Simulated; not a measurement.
**Sb: response to strain**

Sb is deformed so: equal xx and yy strain of -2 %. What stress and forces result, by LAPW, PAW and all-electron datasets made for the crystal?

Method: DFT PBEsol, scalar-relativistic.

## Step 1: Starting point

It takes space group Fm-3m (No. 225, cubic). The conventional cell has a = 4.610 Å, b = 4.610 Å, c = 4.610 Å, α = 90.00°, β = 90.00°, γ = 90.00°. Sb (site symmetry m-3m) has 12 Sb at 3.26 Å as nearest neighbours.

Structure file:

```
CELL_PARAMETERS angstrom
0.00000 2.30500 2.30500
2.30500 0.00000 2.30500
2.30500 2.30500 0.00000
ATOMIC_POSITIONS crystal
Sb 0.00000 0.00000 0.00000
```

## Step 2: The deformed structure

Space group Fm-3m before, I4/mmm after.

## Step 3: LAPW, all electrons

The input, input.yaml:

```yaml
crystal:
  lattice:
    - [0.0, 2.2589, 2.305]
    - [2.2589, 0.0, 2.305]
    - [2.2589, 2.2589, 0.0]
  atoms:
    - { symbol: Sb, position: [0.0, 0.0, 0.0] }
kpoints:
  mp_grid: { grid: [12, 12, 12] }
  band_path:
    path:
      - [0.0, 0.0, 0.0]
      - [0.0, 0.5, 0.5]
      - [0.25, 0.75, 0.5]
      - [0.0, 0.5, 0.0]
      - [0.0, 0.0, 0.0]
      - [0.5, 0.5, 0.0]
      - [0.37005, 0.62995, 0.0]
      - [-0.37005, 0.37005, 0.0]
      - [0.0, 0.0, 0.0]
    npoints: 5
scf:
  occupations: { method: fermi_dirac, width: 0.05 }
hamiltonian:
  xc: pbesol
  pseudopotentials: { kind: all_electron, lapw: { basis_error: 0.001 } }
output:
  forces: true
  stress: true
  eigenvalues: true
```

Command:

```
dft run input.yaml --threads 1 --pin off --max-ram 3072MiB --backend cpu --events-out ev --progress --plain --runs-dir out
```

Log, cut to the lines that bear on the results:

```text
LAPW: plane waves up to 6.852 Å⁻¹, error target 1.0e-3 eV per atom; small_component_spin mean_spin; Sb in spheres of 1.597 Å, 23 of its electrons in bands, Dirac shells []
[...]
Pseudopotentials: kind: all_electron
Pseudopotential: Sb, LAPW, valence charge 23, Koelling and Harmon's equation, gaussian nucleus
Functional definition: PBEsol
[...]
Crystal: 1 atoms, lattice volume = 23.523 Å³
Basis set: ecut = 178.88720804742462 eV, 137 PW (Γ), exchange–correlation at level 2
Bands: 16, of which v1, the nominal top of the filled ones, is band 12 counted from 1 (11 counted from 0)
Symmetry: 16 space group operations
Space group: I4/mmm (ITA 139), of the structure as read, at distance tolerance 2.9e-5 Å
k-points: 163 of 1728
[...]
SCF iter   1: F=—  HF=-176291.485894 eV  |F-HF|=—  |Δ(HF+E_count)|=         —  Δρ=4.77e-3  dr2=3.16e-3  ethr=1.35e-5  ⟨swp⟩=3.9  Hψ=19204  notcnv=0
[...]
SCF iter   5: F=-176291.475314 eV  HF=-176291.475314 eV  |F-HF|=1.45e-8  |Δ(HF+E_count)|=   9.86e-7  Δρ=1.02e-5  dr2=2.24e-8  ethr=3.01e-8  ⟨swp⟩=2.0  Hψ=7296  notcnv=0
[...]
NSCF: frozen V_eff on 41 k-points
SCF converged after 5 iterations
Free energy (F): -176291.475314 eV
[...]
E sigma→0 (E₀):  -176291.472417 eV
Entropy (-TS):   -0.005794 eV (-5.794 meV/atom)
Fermi energy:    17.291596 eV
[...]
--- Forces (eV/Å), atoms counted from 1 ---
  atom   1  Sb     0.00000000     0.00000000     0.00000000
[...]
--- Stress (GPa, compression-positive) ---
        9.146524      -0.000000       0.000000
       -0.000000       9.146524       0.000000
        0.000000       0.000000       9.260588
  P = ⅓ Tr σ = 9.1845 GPa (91.845 kbar)
--- Band table (eV; the first three rows and the last of 163) ---
  k-point 0: bands = ["-127.0809", "-80.1105", "-80.1084", "-80.1084", "-12.0964", "-12.0852", "-12.0852", "-12.0317", "-12.0192", "3.1471", "23.5684", "23.5684", "23.5917", "27.3536", "28.2910", "28.4193"]
[...]
```

Wall time 8.1 s (1 thread of Arm Neoverse V2, shared host); peak memory 0.31 GiB.

In short: pressure 9.18 GPa; no gap.

## Step 4: Frozen-core PAW

The input, input.yaml:

```yaml
crystal:
  lattice:
    - [0.0, 2.2589, 2.305]
    - [2.2589, 0.0, 2.305]
    - [2.2589, 2.2589, 0.0]
  atoms:
    - { symbol: Sb, position: [0.0, 0.0, 0.0] }
kpoints:
  mp_grid: { grid: [12, 12, 12] }
scf:
  occupations: { method: fermi_dirac, width: 0.05 }
hamiltonian:
  xc: pbesol
  pseudopotentials: { kind: paw }
output:
  forces: true
  stress: true
  eigenvalues: true
  efg: { contact_densities: true }
```

Command:

```
dft run input.yaml --threads 1 --pin off --max-ram 3072MiB --backend cpu --events-out ev --progress --plain --runs-dir out
```

Log, cut to the lines that bear on the results:

```text
Sb: output.efg is read without spin–orbit coupling, which moves field gradients at and beside such atoms by some per cent and up to a factor of two; PAW files take it under magnetization.noncollinear and magnetization.spin_orbit
[...]
Pseudopotentials: kind: paw
Pseudopotential: Sb, paw, valence charge 15, recommended cutoff 420 eV (normal)
[... 1 set-up line as earlier in the session ...]
[...]
Crystal: 1 atoms, lattice volume = 23.523 Å³
Basis set: ecut = 420 eV, 459 PW (Γ), exchange–correlation on 48×48×48 points (8 copies of the dense FFT grid, shifted against one another)
Bands: 12, of which v1, the nominal top of the filled ones, is band 8 counted from 1 (7 counted from 0)
[... 2 set-up lines as earlier in the session ...]
k-points: 163 of 1728
[...]
SCF converged after 6 iterations
Free energy (F): -6407.748100 eV
[...]
E sigma→0 (E₀):  -6407.745197 eV
Entropy (-TS):   -0.005805 eV (-5.805 meV/atom)
Fermi energy:    13.906884 eV
[...]
--- Forces (eV/Å), atoms counted from 1 ---
  atom   1  Sb     0.00000000     0.00000000     0.00000000
[...]
--- Stress (GPa, compression-positive) ---
        9.125221      -0.000000       0.000000
       -0.000000       9.125221       0.000000
        0.000000       0.000000       9.251754
  P = ⅓ Tr σ = 9.1674 GPa (91.674 kbar)
--- PAW observables at the nuclei: V_zz in 10²¹ V/m², potentials from the cell's mean, atoms counted from 1 ---
  atom   1  Sb V_zz =    +0.400140   η = 0.0000   by run symmetry: allowed
            electrostatic potential = -8414.249483 V   contact ρ = 1348216.598809 e/Å³
--- Band table (eV; the first three rows and the last of 163) ---
  k-point 0: bands = ["-15.4777", "-15.4667", "-15.4667", "-15.4133", "-15.4006", "-0.2398", "20.1869", "20.1869", "20.2100", "23.9756", "24.8885", "25.0169"]
[...]
```

It took 2.8 s on 1 thread of Arm Neoverse V2, shared host; peak memory 0.36 GiB.

Read from it: pressure 9.17 GPa; no gap; Vzz Sb 0.40 (η = 0.00) (10²¹ V/m²).

## Step 5: All-electron PAW on datasets made for the crystal

input.yaml: that of step 4 with these lines changed.

```diff
@@ -13,3 +13,3 @@
   xc: pbesol
-  pseudopotentials: { kind: paw }
+  pseudopotentials: { kind: all_electron, datasets: crystal }
 output:
```

Command:

```
dft run input.yaml --threads 1 --pin off --max-ram 3072MiB --backend cpu --events-out ev --progress --plain --runs-dir out
```

Log, cut to the lines that bear on the results:

```text
[...]
Sb: output.efg is read without spin–orbit coupling, which moves field gradients at and beside such atoms by some per cent and up to a factor of two; PAW files take it under magnetization.noncollinear and magnetization.spin_orbit
[...]
[... 1 set-up line as earlier in the session ...]
Pseudopotential: Sb, paw, valence charge 15, recommended cutoff 180 eV (normal), Koelling and Harmon's equation, gaussian nucleus
[... 1 set-up line as earlier in the session ...]
[...]
Crystal: 1 atoms, lattice volume = 23.523 Å³
Basis set: ecut = 180 eV, 137 PW (Γ), exchange–correlation on 30×30×30 points (8 copies of the dense FFT grid, shifted against one another)
Bands: 7, of which v1, the nominal top of the filled ones, is band 3 counted from 1 (2 counted from 0)
[... 2 set-up lines as earlier in the session ...]
k-points: 163 of 1728
[...]
Fermi energy:    17.291616 eV
[...]
  The terms above E_closure are by the made datasets' own strengths, without shells solved beside the bands.
--- Forces (eV/Å), atoms counted from 1 ---
  atom   1  Sb    -0.00000000     0.00000000    -0.00000000
[...]
--- Stress (GPa, compression-positive) ---
        9.146568      -0.000000       0.000000
       -0.000000       9.146568       0.000000
        0.000000       0.000000       9.260708
  P = ⅓ Tr σ = 9.1846 GPa (91.846 kbar)
  It holds what live shells' own plane waves past their cutoff add
--- PAW observables at the nuclei: V_zz in 10²¹ V/m², potentials from the cell's mean, atoms counted from 1 ---
  atom   1  Sb V_zz =    +0.416912   η = 0.0000   by run symmetry: allowed
            electrostatic potential = -8412.262340 V   contact ρ = 1348088.160264 e/Å³
--- Band table (eV; the first three rows and the last of 163) ---
  k-point 0: bands = ["3.1471", "23.5684", "23.5684", "23.5918", "27.3535"]
[...]
```

Wall time 4.6 s (1 thread of Arm Neoverse V2, shared host); peak memory 0.36 GiB.

Result: pressure 9.18 GPa; no gap; Vzz Sb 0.42 (η = 0.00) (10²¹ V/m²).

## Step 6: Stress and forces compared

Stress (GPa, compression positive):

| method | xx | yy | zz | yz | xz | xy |
| --- | --- | --- | --- | --- | --- | --- |
| LAPW | 9.15 | 9.15 | 9.26 | 0.00 | 0.00 | 0.00 |
| PAW | 9.13 | 9.13 | 9.25 | 0.00 | 0.00 | 0.00 |
| crystal datasets | 9.15 | 9.15 | 9.26 | 0.00 | 0.00 | 0.00 |

| method | pressure (GPa) | Vzz Sb (10²¹ V/m²) | SCF cycles, all passes |
| --- | --- | --- | --- |
| LAPW | 9.18 | – | 5 |
| PAW | 9.17 | 0.40 | 6 |
| crystal datasets | 9.18 | 0.42 | 6 |

## Step 7: Summary of results

```
                                 quantity                                           value
                                 pressure  LAPW 9.18, PAW 9.17, crystal datasets 9.18 GPa
largest shear or deviatoric stress (LAPW)                                        0.08 GPa
```

What this shows: The largest part of the stress beyond the pressure is 0.08 GPa in size, in the zz component. No run of the undeformed cell stands beside it, so the pressure holds what the given cell had before the change. PAW: stress within 0.02 GPa of LAPW. Crystal datasets: stress within 0.01 GPa of LAPW. Spin-orbit coupling is left out, though the cell holds Sb; in elements this heavy it can shift bands and gaps by tenths of an eV.
